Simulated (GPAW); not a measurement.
## PbF2 (Fluorocronite) in GPAW: the effect of target pressure

The system is PbF2 (Fluorocronite).

```
CELL_PARAMETERS angstrom
0.00000 2.96366 2.96366
2.96366 0.00000 2.96366
2.96366 2.96366 0.00000
ATOMIC_POSITIONS crystal
Pb 0.00000 0.00000 0.00000
F 0.75000 0.75000 0.75000
F 0.25000 0.25000 0.25000
```

Alike in all runs:

| Quantity | Value |
| --- | --- |
| Program | GPAW 26.7.0 |
| Task | relaxation of cell and atoms |
| Functional | PBEsol |
| Potentials or basis | PAW data sets generated in the run's folder for this functional |
| Cutoff | 800 eV |
| Basis | pw |
| k mesh | 8 × 8 × 8 |
| Occupations | fermi-dirac, width 0.05 eV |
| Spin | no spin polarisation |

Each run relaxes the cell or the atoms first.

| target pressure | target pressure | relaxed volume (Å³/atom) | gap on the mesh (eV) |
| --- | --- | --- | --- |
| 0 GPa | - | 16.76 | 4.22 |
| 2 GPa | 2 GPa | 16.40 | 4.21 |
| 5 GPa | 5 GPa | 15.91 | 4.19 |
| 10 GPa | 10 GPa | 15.22 | 4.15 |
| 20 GPa | 20 GPa | ? | ? |
| 30 GPa | 30 GPa | 13.46 | 3.95 |

**Question.** What does the run with target pressure 20 GPa give?

**Answer.** Relaxed volume 14.21 Å³/atom; gap on the mesh 4.08 eV.

Worked out: In Murnaghan's law V^(-B') rises as a straight line in P. The other rows fit best with B' = 4.0, V0 = 16.76 Å³/atom and B0 = 85 GPa, which gives 14.21 Å³/atom at 20 GPa, against the run's 14.21. A parabola through the other rows of the gap on the mesh, of slope -0.0101 eV per GPa there, gives 4.06 eV, against the run's 4.08.

Caveats: the real-space grid changes only in steps as the cell moves; spin-orbit coupling is left out, which as a rule narrows the gap of such compounds by several tenths of an eV; the volume moved by over 15 % at a fixed basis, so the end points are rough (some runs).

A k mesh can miss the band edges.

Time and hardware: 6 timed runs behind this (PBEsol cell relaxation; inputs of 3 atoms) took 1.9 to 3.1 min of wall time each (median 2.5 min), on one thread of Arm Neoverse V1. The hosts were shared with other jobs.
